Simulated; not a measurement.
**Sn2GeSe3: a closer look at a trial structure**

The task, for Sn2GeSe3: compute bands, density of states and charges, tighten the relaxation, compute its phonons and get its elastic tensor.

Program: an electronic-structure code. Level of theory: DFT PBE, scalar-relativistic, plane waves, PAW. These are calculated values, not measurements.

2 further runs of the same task are left out: 1 that didn't finish, 1 set aside as unsound or not needed.

### Step 1. The starting structure

Symmetry: Immm, No. 71, orthorhombic system. Conventional cell: a = 4.185 Å, b = 5.943 Å, c = 12.614 Å, α = 90.00°, β = 90.00°, γ = 90.00°. Sn (site symmetry mm2) has 6 Se at 2.98 to 3.06 Å as nearest neighbours. Around Ge (site symmetry mmm) lie 6 Se at 2.87 to 2.97 Å. Se (site symmetry mm2) has 2 Ge at 2.87 Å and 4 Sn at 2.98 to 3.06 Å as nearest neighbours. Around Se (site symmetry mmm) lie 2 Ge at 2.97 Å and 4 Sn at 2.98 Å.

As a file:

```
Sn Ge Se
1.0
    -2.09236    2.97169    6.30718
     2.09236   -2.97169    6.30718
     2.09236    2.97169   -6.30718
Sn Ge Se
2 1 3
Direct
  0.33205 0.33205 0.00000
  0.66795 0.66795 0.00000
  0.00000 0.00000 0.00000
  0.84446 0.34446 0.50000
  0.50000 0.00000 0.50000
  0.15554 0.65554 0.50000
```

It is the end of an earlier relaxation with the same method, from a generated guess; it needn't be the stable form of this composition. At a tolerance of 0.02 Å it has space group Immm (No. 71); it has 26.14 Å³/atom, an uncorrected energy of -0.35 eV/atom over the elements.

### Step 2. Static run: bands, density of states and charges

Input file input.yaml:

```yaml
crystal:
  lattice:
    - [-2.0923615599, 2.9716860971, 6.3071761045]
    - [2.0923615599, -2.9716860971, 6.3071761045]
    - [2.0923615599, 2.9716860971, -6.3071761045]
  atoms:
    - { symbol: Sn, position: [0.3320531972, 0.3320531972, 0.0] }
    - { symbol: Sn, position: [0.6679468028, 0.6679468028, 0.0] }
    - { symbol: Ge, position: [0.0, 0.0, 0.0] }
    - { symbol: Se, position: [0.8444620307, 0.3444620307, 0.5] }
    - { symbol: Se, position: [0.5, 0.0, 0.5] }
    - { symbol: Se, position: [0.1555379693, 0.6555379693, 0.5] }
basis:
  ecutwfc: 420
kpoints:
  mp_grid: { grid: [10, 10, 10] }
  band_path:
    path:
      - [[0.0, 0.0, 0.0], [0.5, 0.5, -0.5], [0.27751336, 0.72248664, -0.27751336]]
      - [[-0.27751336, 0.27751336, 0.27751336], [0.0, 0.0, 0.0], [0.30549782, -0.30549782, 0.30549782]]
      - [[0.69450218, 0.30549782, -0.30549782], [0.5, 0.5, -0.5]]
      - [[0.0, 0.0, 0.0], [0.0, 0.5, 0.0], [0.25, 0.25, 0.25], [0.5, 0.0, 0.0], [0.0, 0.0, 0.0], [0.0, 0.0, 0.5], [0.25, 0.25, 0.25]]
    npoints: 14
hamiltonian:
  xc: pbe
scf:
  occupations: { method: gaussian, width: 0.02 }
  n_extra_bands: 15
output:
  forces: true
  stress: true
  eigenvalues: true
  populations: true
  dos: { projected: true, de: 0.02, nscf_kmesh: { grid: [12, 12, 12] } }
  bader: true
  write_density: true
  write_potential: true
  elf: true
  volumetric_format: npy
```

On the command line:

```sh
> dft run input.yaml --threads 1 --pin off --max-ram 2560MiB --backend cpu --events-out ev --progress --plain --runs-dir out
```

Log:

```text
Warning: RAYON_NUM_THREADS=1 ignored (pool sized by the plan → 1); use --threads N
scf.n_extra_bands = 15 over 45 filled bands (N_el = 90.0): the run solves 60 bands
Engine: dft, x86_64-unknown-linux-gnu
Pseudopotentials: kind: paw
Pseudopotential: Sn, paw, valence charge 14, recommended cutoff 420 eV (normal), Sn.paw
Pseudopotential: Ge, paw, valence charge 14, recommended cutoff 420 eV (normal), Ge.paw
Pseudopotential: Se, paw, valence charge 16, recommended cutoff 420 eV (normal), Se.paw
Functional definition: PBE
  parameter kappa = 0.804
  parameter beta = 0.06672455060314922
  exchange = pbe_x(kappa = kappa, mu = beta*pi^2/3)
  correlation = pbe_c(beta = beta)
Crystal: 6 atoms, lattice volume = 156.868 Å³
Basis set: ecut = 420 eV, 3015 PW (Γ), exchange–correlation on 100×100×100 points (8 copies of the dense FFT grid, shifted against one another)
Bands: 60, of which v1, the nominal top of the filled ones, is band 45 counted from 1 (44 counted from 0)
Symmetry: 8 space group operations
Space group: Immm (ITA 71), of the structure as read, at distance tolerance 5.4e-5 Å
k-points: 171 of 1000
Non-local potential: Sn, projectors of the file, l = 0: 2, l = 1: 2, l = 2: 2, l = 3: 2
Non-local potential: Ge, projectors of the file, l = 0: 2, l = 1: 2, l = 2: 3, l = 3: 1
Non-local potential: Se, projectors of the file, l = 0: 2, l = 1: 2, l = 2: 3, l = 3: 1
PAW form: soft (Blöchl's): semilocal exchange-correlation on the pseudo side does not see the compensation charge
PAW one-centre angular grid: Sn, 590 points (default); XC on 64 Gauss nodes
PAW one-centre angular grid: Ge, 590 points (default); XC on 64 Gauss nodes
PAW one-centre angular grid: Se, 590 points (default); XC on 64 Gauss nodes
Initial density: superposition of atomic densities (neutral atoms: chi_scale 0, normalization atom), corrected by the library's trained network
Initial wavefunctions: pseudopotential atomic-orbital guess
Functional: x = pbe(κ = 0.804, μ = 0.2195149727645171), c = pbe(β = 0.06672455060314922)
SCF iter   1: F=—  HF=-32752.719711 eV  |F-HF|=—  |Δ(HF+E_count)|=         —  Δρ=1.02e-3  dr2=2.92e-3  ethr=1.77e-3  ⟨swp⟩=6.2  Hψ=39490  notcnv=0  defer=518
preconditioner: auto → Resta (q_TF=auto, 2.487 Å⁻¹)  ε∞=3.4  [insulator: Δε(μ)=0.134 eV  Ē_g=10.434 eV  σ=0.020 eV  W_gap=1.00  n_scr=38 (ndim 8)  ℏωp=16.2 eV  f_vac=0.015  D(μ)=0.00/eV (n_scr^D=0)  ε∞_Penn≈3.4]
SCF iter   2: F=—  HF=-32752.717527 eV  |F-HF|=—  |Δ(HF+E_count)|=   2.18e-3  Δρ=5.53e-4  dr2=4.04e-4  ethr=3.25e-6  ⟨swp⟩=2.0  Hψ=20537  notcnv=0  defer=1164
SCF iter   3: F=—  HF=-32752.717628 eV  |F-HF|=—  |Δ(HF+E_count)|=   1.00e-4  Δρ=2.30e-4  dr2=7.96e-5  ethr=4.49e-7  ⟨swp⟩=2.0  Hψ=16609  notcnv=0  defer=1164
SCF iter   4: F=—  HF=-32752.717692 eV  |F-HF|=—  |Δ(HF+E_count)|=   6.42e-5  Δρ=7.32e-5  dr2=8.31e-6  ethr=8.84e-8  ⟨swp⟩=2.0  Hψ=11517  notcnv=0  defer=1164
SCF iter   5: F=—  HF=-32752.717700 eV  |F-HF|=—  |Δ(HF+E_count)|=   8.27e-6  Δρ=2.20e-5  dr2=1.01e-6  ethr=9.23e-9  ⟨swp⟩=2.0  Hψ=13259  notcnv=0  defer=1164
SCF iter   6: F=-32752.717701 eV  HF=-32752.717701 eV  |F-HF|=1.40e-7  |Δ(HF+E_count)|=   2.87e-7  Δρ=7.10e-6  dr2=7.77e-8  ethr=1.11e-10  ⟨swp⟩=14.6  Hψ=80422  notcnv=0
SCF 1 converged in 6 iterations: F = -32752.717701 eV  dr2 = 7.77e-8
NSCF: frozen V_eff on 158 k-points
NSCF: frozen V_eff on 280 k-points
SCF converged after 6 iterations
Free energy (F): -32752.717701 eV
Harris-Foulkes:  -32752.717701 eV  (|F-HF|=1.40e-7)
Internal energy: -32752.717701 eV  (E = F + TS)
E sigma→0 (E₀):  -32752.717701 eV
Fermi energy:    9.040097 eV
--- Per-component energies (eV) ---
  E_band       = -1483.844211
  E_kinetic    = 832.048359
  E_local      = -11364.887935  (includes V_loc(G=0)·N_el)
  E_nonlocal   = -1439.763985
  E_hartree    = 5691.634929
  E_xc         = -1153.971882
  E_vxc        = -550.839511  (∫ρ·V_xc dr)
  E_paw        = -16012.997286  (= ΣΔE_a)
  E_vpaw       = -343.666077  (= ΣTr[D̂ρ^β])
  E_aug_tail   = -0.001558  (compensation charges beyond the density's cutoff)
  E_ewald      = -9304.778343
  E_smearing   = -0.000000  (= −TS)
  E_closure    = 0.000000  (closes the sum)
  Σ components = -32752.717701   (vs F -32752.717701, Δ=0.00e0)
--- Forces (eV/Å), atoms counted from 1 ---
  atom   1  Sn     0.00000000     0.00000000     0.00147922
  atom   2  Sn     0.00000000     0.00000000    -0.00147922
  atom   3  Ge     0.00000000     0.00000000     0.00000000
  atom   4  Se     0.00000000     0.00000000     0.00143326
  atom   5  Se     0.00000000     0.00000000     0.00000000
  atom   6  Se     0.00000000     0.00000000    -0.00143326
  max |Σ_I F_I| component: 0.00e0 eV/Å
--- Stress (GPa, compression-positive) ---
       -0.005721       0.000000       0.000000
        0.000000       0.006204       0.000000
        0.000000       0.000000      -0.003453
  P = ⅓ Tr σ = -0.0010 GPa (-0.010 kbar)
--- Band table (eV; the first three rows and the last of 171) ---
  k-point 0: bands = ["-38.8316", "-38.8308", "-38.8285", "-38.8254", "-38.8246", "-38.7865", "-38.7865", "-38.7849", "-38.7848", "-38.7846", "-38.7846", "-38.7833", "-38.7832", "-38.7831", "-38.7830", "-16.1758", "-16.1699", "-16.1686", "-16.1607", "-16.1593", "-12.7451", "-12.7351", "-12.7284", "-12.7281", "-12.7271", "-12.7265", "-12.7247", "-12.7225", "-12.7146", "-12.7139", "-5.0930", "-3.8230", "-3.8148", "0.8078", "1.6216", "3.5918", "4.0248", "4.1424", "5.9111", "6.2505", "6.7568", "6.7697", "6.7802", "6.8083", "7.0786", "11.3786", "11.5833", "11.6044", "11.6853", "12.7782", "13.1499", "13.1831", "13.6196", "14.3768", "14.9099", "14.9166", "15.0588", "15.3058", "15.3178", "17.1413"]
  k-point 1: bands = ["-38.8316", "-38.8308", "-38.8285", "-38.8254", "-38.8246", "-38.7865", "-38.7865", "-38.7849", "-38.7848", "-38.7846", "-38.7846", "-38.7833", "-38.7832", "-38.7831", "-38.7829", "-16.1756", "-16.1699", "-16.1687", "-16.1609", "-16.1591", "-12.7434", "-12.7350", "-12.7304", "-12.7291", "-12.7263", "-12.7254", "-12.7245", "-12.7223", "-12.7145", "-12.7141", "-5.0165", "-3.8197", "-3.8174", "0.8056", "1.5926", "3.2152", "4.2477", "4.4074", "5.2291", "5.5109", "6.7692", "6.7977", "7.0121", "7.5949", "7.8279", "10.4250", "10.4660", "12.3159", "12.4782", "12.5993", "12.6677", "12.7114", "13.5309", "13.9992", "14.8872", "15.1675", "15.2094", "15.5703", "15.6448", "16.6372"]
  k-point 2: bands = ["-38.8316", "-38.8308", "-38.8285", "-38.8253", "-38.8246", "-38.7864", "-38.7864", "-38.7849", "-38.7848", "-38.7846", "-38.7846", "-38.7833", "-38.7832", "-38.7831", "-38.7829", "-16.1752", "-16.1699", "-16.1689", "-16.1615", "-16.1585", "-12.7396", "-12.7380", "-12.7299", "-12.7292", "-12.7265", "-12.7241", "-12.7239", "-12.7217", "-12.7147", "-12.7146", "-4.7999", "-3.8239", "-3.8118", "0.7937", "1.5659", "2.4323", "4.3670", "4.6143", "4.9831", "5.1985", "6.8111", "6.8289", "7.5728", "7.9143", "7.9546", "10.1536", "10.2501", "11.3920", "11.6268", "11.6601", "12.8255", "13.0384", "13.4914", "13.6796", "15.0099", "15.6961", "15.7506", "15.8136", "16.0802", "16.3268"]
  k-point 170: bands = ["-38.8316", "-38.8308", "-38.8285", "-38.8254", "-38.8246", "-38.7865", "-38.7865", "-38.7848", "-38.7848", "-38.7847", "-38.7846", "-38.7833", "-38.7832", "-38.7831", "-38.7829", "-16.1758", "-16.1699", "-16.1686", "-16.1607", "-16.1593", "-12.7470", "-12.7341", "-12.7339", "-12.7326", "-12.7246", "-12.7245", "-12.7239", "-12.7187", "-12.7141", "-12.7125", "-4.6788", "-4.4592", "-3.7901", "1.4738", "2.0217", "2.7835", "3.3557", "5.2438", "5.2478", "5.6528", "5.9752", "7.1533", "7.1695", "8.1288", "8.6939", "10.0117", "10.2989", "10.3864", "10.9583", "12.0523", "12.3082", "13.3703", "14.1933", "14.2343", "14.3971", "15.4257", "15.6196", "15.8004", "15.9250", "17.6446"]
--- Löwdin populations: 6 sites ---
  site symbol       q [e]
     0     Sn     13.6215
     1     Sn     13.6215
     2     Ge     13.7971
     3     Se     16.2624
     4     Se     16.2707
     5     Se     16.2624
  spilling = 0.001828 (of n_electrons = 90.000000)
--- Bader charges: 6 sites ---
  site symbol  charge [e]  shift [e]
     0     Sn      0.8730     0.0000
     1     Sn      0.8730     0.0000
     2     Ge      0.6775     0.0001
     3     Se     -0.8050     0.0000
     4     Se     -0.8135     0.0000
     5     Se     -0.8050     0.0000
  estimated error of the sums over rays = 3.0e-4 e
```

Wall time 97 s (1 thread of AMD EPYC 9R45 (Zen 5), shared host); peak memory 1.9 GiB.

By site:

```csv
atom,Löwdin electrons,Bader charge (e),Bader volume (Å³)
Sn1,13.62,+0.87,24.0
Sn2,13.62,+0.87,24.0
Ge3,13.80,+0.68,20.0
Se4,16.26,-0.81,29.6
Se5,16.27,-0.81,29.7
Se6,16.26,-0.81,29.6
```

The Löwdin counts miss 0.16 of the 90 electrons, which the atomic orbitals do not span, so they are no charges.

bands.tsv at the labelled points (eV, zero at the Fermi level; the bands nearest the Fermi level):

| point | band 42 | band 43 | band 44 | band 45 | band 46 | band 47 | band 48 | band 49 |
| --- | --- | --- | --- | --- | --- | --- | --- | --- |
| Γ | -2.27 | -2.26 | -2.23 | -1.96 | 2.34 | 2.54 | 2.56 | 2.65 |
| X | -1.89 | -1.87 | -0.91 | -0.35 | 0.97 | 1.26 | 1.35 | 1.92 |
| F2 | -3.42 | -3.32 | -2.40 | -1.29 | 1.47 | 1.72 | 3.17 | 3.28 |
| Σ0 | -3.42 | -3.32 | -2.40 | -1.29 | 1.47 | 1.72 | 3.17 | 3.28 |
| Γ | -2.27 | -2.26 | -2.23 | -1.96 | 2.34 | 2.54 | 2.56 | 2.65 |
| Y0 | -2.12 | -2.06 | -0.69 | -0.57 | 0.54 | 1.18 | 1.51 | 1.54 |
| U0 | -2.12 | -2.06 | -0.69 | -0.57 | 0.54 | 1.18 | 1.51 | 1.54 |
| X | -1.89 | -1.87 | -0.91 | -0.35 | 0.97 | 1.26 | 1.35 | 1.92 |
| Γ | -2.27 | -2.26 | -2.23 | -1.96 | 2.34 | 2.54 | 2.56 | 2.65 |
| R | -3.56 | -3.34 | -1.60 | -1.56 | 1.68 | 1.73 | 2.90 | 3.20 |
| W | -2.57 | -1.28 | -0.81 | -0.61 | 0.34 | 0.77 | 1.34 | 1.76 |
| S | -2.02 | -1.78 | -1.46 | -0.06 | 0.27 | 0.92 | 1.02 | 1.60 |
| Γ | -2.27 | -2.26 | -2.23 | -1.96 | 2.34 | 2.54 | 2.56 | 2.65 |
| T | -2.02 | -1.27 | -0.79 | -0.16 | 0.26 | 0.67 | 0.98 | 1.14 |
| W | -2.57 | -1.28 | -0.81 | -0.61 | 0.34 | 0.77 | 1.34 | 1.76 |

States per cell in windows of 1 eV, from dos.tsv and pdos.tsv (zero at the Fermi level):

```csv
from,to,total,Sn 5s,Sn 5p,Ge 4p,Se 4p
-8,-7,2.91,1.63,0.05,0.02,0.80
-7,-6,1.25,0.74,0.02,0.01,0.27
-6,-5,0.68,0.06,0.17,0.09,0.33
-5,-4,2.62,0.07,0.60,0.37,1.53
-4,-3,4.81,0.11,0.91,0.52,3.16
-3,-2,5.13,0.15,0.64,0.35,3.81
-2,-1,3.04,0.33,0.34,0.17,1.93
-1,0,1.79,0.34,0.21,0.11,1.00
0,1,1.33,0.02,0.56,0.43,0.14
1,2,4.00,0.05,2.01,1.06,0.53
2,3,3.57,0.06,1.66,0.74,0.81
3,4,4.92,0.05,1.73,0.89,1.21
4,5,4.08,0.02,1.41,0.59,1.12
5,6,3.14,0.00,0.67,0.25,0.53
```

Below -8 eV lie 68 or so more states.

Axes a, b and c in the maps are those of this run's conventional cell (a, b, c = 4.185, 5.943, 12.614 Å).

Density in a lattice plane of the grid's cell (edges 4.18 and 12.61 Å, at 0.000 of the third edge), which holds Sn and Ge and Se.

Ten even steps from '0' (0.06 e/Å³) to '9' (56.28 e/Å³):
```
00000000
00000000
00007000
00000000
00000000
10000000
20000000
00000000
00000000
00017100
00000000
00000000
20000000
10000000
00000000
00000000
00007000
00000000
00000000
90000000
```
Columns run along the first of these edges and rows up along the second, over one cell in 8 and 20 even steps from the bottom left corner. Atoms in the plane (fractional): Sn at (0.00, 0.33), Sn at (0.00, 0.67), Ge at (0.00, 0.00), Se at (0.50, 0.84), Se at (0.50, 0.50), Se at (0.50, 0.16).

ELF in the same plane.

Values, 12 rows by 6 columns:
```
0.41 0.40 0.70 0.77 0.70 0.40
0.06 0.50 0.75 0.16 0.75 0.50
0.35 0.31 0.51 0.71 0.51 0.31
0.00 0.26 0.27 0.07 0.27 0.26
0.32 0.31 0.62 0.75 0.62 0.31
0.07 0.53 0.75 0.10 0.75 0.53
0.32 0.31 0.62 0.75 0.62 0.31
0.00 0.26 0.27 0.07 0.27 0.26
0.35 0.31 0.51 0.71 0.51 0.31
0.06 0.50 0.75 0.16 0.75 0.50
0.41 0.40 0.70 0.77 0.70 0.40
0.41 0.35 0.23 0.07 0.23 0.35
```
Columns run along the first of these edges and rows up along the second, over one cell in 6 and 12 even steps from the bottom left corner. Atoms in the plane (fractional): Sn at (0.00, 0.33), Sn at (0.00, 0.67), Ge at (0.00, 0.00), Se at (0.50, 0.84), Se at (0.50, 0.50), Se at (0.50, 0.16).

Both are smooth fields of the valence electrons: close to the nuclei they are not physical.

Maxima of ELF outside the ion cores: 0.80 in the shell around Se, 0.8 Å from Se.

### Step 3. A further run, with the input changed

Input file input.yaml:

```yaml
crystal:
  lattice:
    - [-2.0923615599, 2.9716860971, 6.3071761045]
    - [2.0923615599, -2.9716860971, 6.3071761045]
    - [2.0923615599, 2.9716860971, -6.3071761045]
  atoms:
    - { symbol: sn, position: [0.3320531972, 0.3320531972, 0.0] }
    - { symbol: Sn, position: [0.6679468028, 0.6679468028, 0.0] }
    - { symbol: Ge, position: [0.0, 0.0, 0.0] }
    - { symbol: Se, position: [0.8444620307, 0.3444620307, 0.5] }
    - { symbol: Se, position: [0.5, 0.0, 0.5] }
    - { symbol: Se, position: [0.1555379693, 0.6555379693, 0.5] }
basis:
  ecutwfc: 420
kpoints:
  mp_grid: { grid: [10, 10, 10] }
hamiltonian:
  xc: pbe
scf:
  occupations: { method: gaussian, width: 0.02 }
  max_iter: 100
output:
  forces: true
  eigenvalues: true
  stress: true
```

On the command line:

```sh
> dft run input.yaml --threads 1 --pin off --max-ram 2560MiB --backend cpu --events-out ev --progress --plain --runs-dir out
```

Log:

```text
Error: YAML parse error: error: line 7 column 17: `sn` is not an element symbol (H … Og, case-exact)
 --> <input>:7:17
  |
5 |     - [2.0923615599, 2.9716860971, -6.3071761045]
6 |   atoms:
7 |     - { symbol: sn, position: [0.3320531972, 0.3320531972, 0.0] }
  |                 ^ `sn` is not an element symbol (H … Og, case-exact)
8 |     - { symbol: Sn, position: [0.6679468028, 0.6679468028, 0.0] }
9 |     - { symbol: Ge, position: [0.0, 0.0, 0.0] }
  |
```

It took 0.02 s on 1 thread of AMD EPYC 9R45 (Zen 5), shared host; peak memory 0.028 GiB.

### Step 4. What went wrong

Nothing was computed: the input was turned down at the start. It says: «line 7 column 17: `sn` is not an element symbol (H … Og, case-exact)»

The element symbol can't be resolved, so no basis or potential can be found for that atom.

Remedy: mend the symbol.

(Part 1 of 3 ends here.)
